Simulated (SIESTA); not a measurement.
## Sn3Se: equation of state with LDA

Crystal: Sn3Se.

```
CELL_PARAMETERS angstrom
0.00000 3.73314 3.73314
3.73314 0.00000 3.73314
3.73314 3.73314 0.00000
ATOMIC_POSITIONS crystal
Sn 0.50000 0.50000 0.50000
Sn 0.75000 0.75000 0.75000
Sn 0.25000 0.25000 0.25000
Se 0.00000 0.00000 0.00000
```

The cell comes from a database or a generator and needn't be the stable form of this composition.

```
Program             : SIESTA 5.4.2
Task                : equation of state
Functional          : LDA
Potentials or basis : PseudoDojo 0.4 standard (LDA files)
Basis               : DZP (energy shift 0.003 Ry; two zetas on semicore shells)
Grid cutoff         : 500 Ry
Energy shift        : 0.003 Ry
k mesh              : 6 × 6 × 6
Occupations         : fermi-dirac, width 0.05 eV
Spin                : no spin polarisation
```

* Equilibrium volume: 24.37 Å³/atom (rough: see the caveat)
* Bulk modulus: 64 GPa (rough)

Energy against volume, from the lowest point:
```
volume (Å³/atom)  energy (meV/atom)
          24.452               0.00
          24.973               2.81
          25.493               9.48
          26.013              19.48
          26.533              32.49
          27.054              48.11
          27.574              65.97
```

All runs of the series together: 8.4 min on 1 thread of Arm Neoverse V1, on a shared host.

Caveat: the minimum lies near or beyond the end of the volumes run; the basis of atomic orbitals isn't converged, which shifts pressures, moduli and gaps.
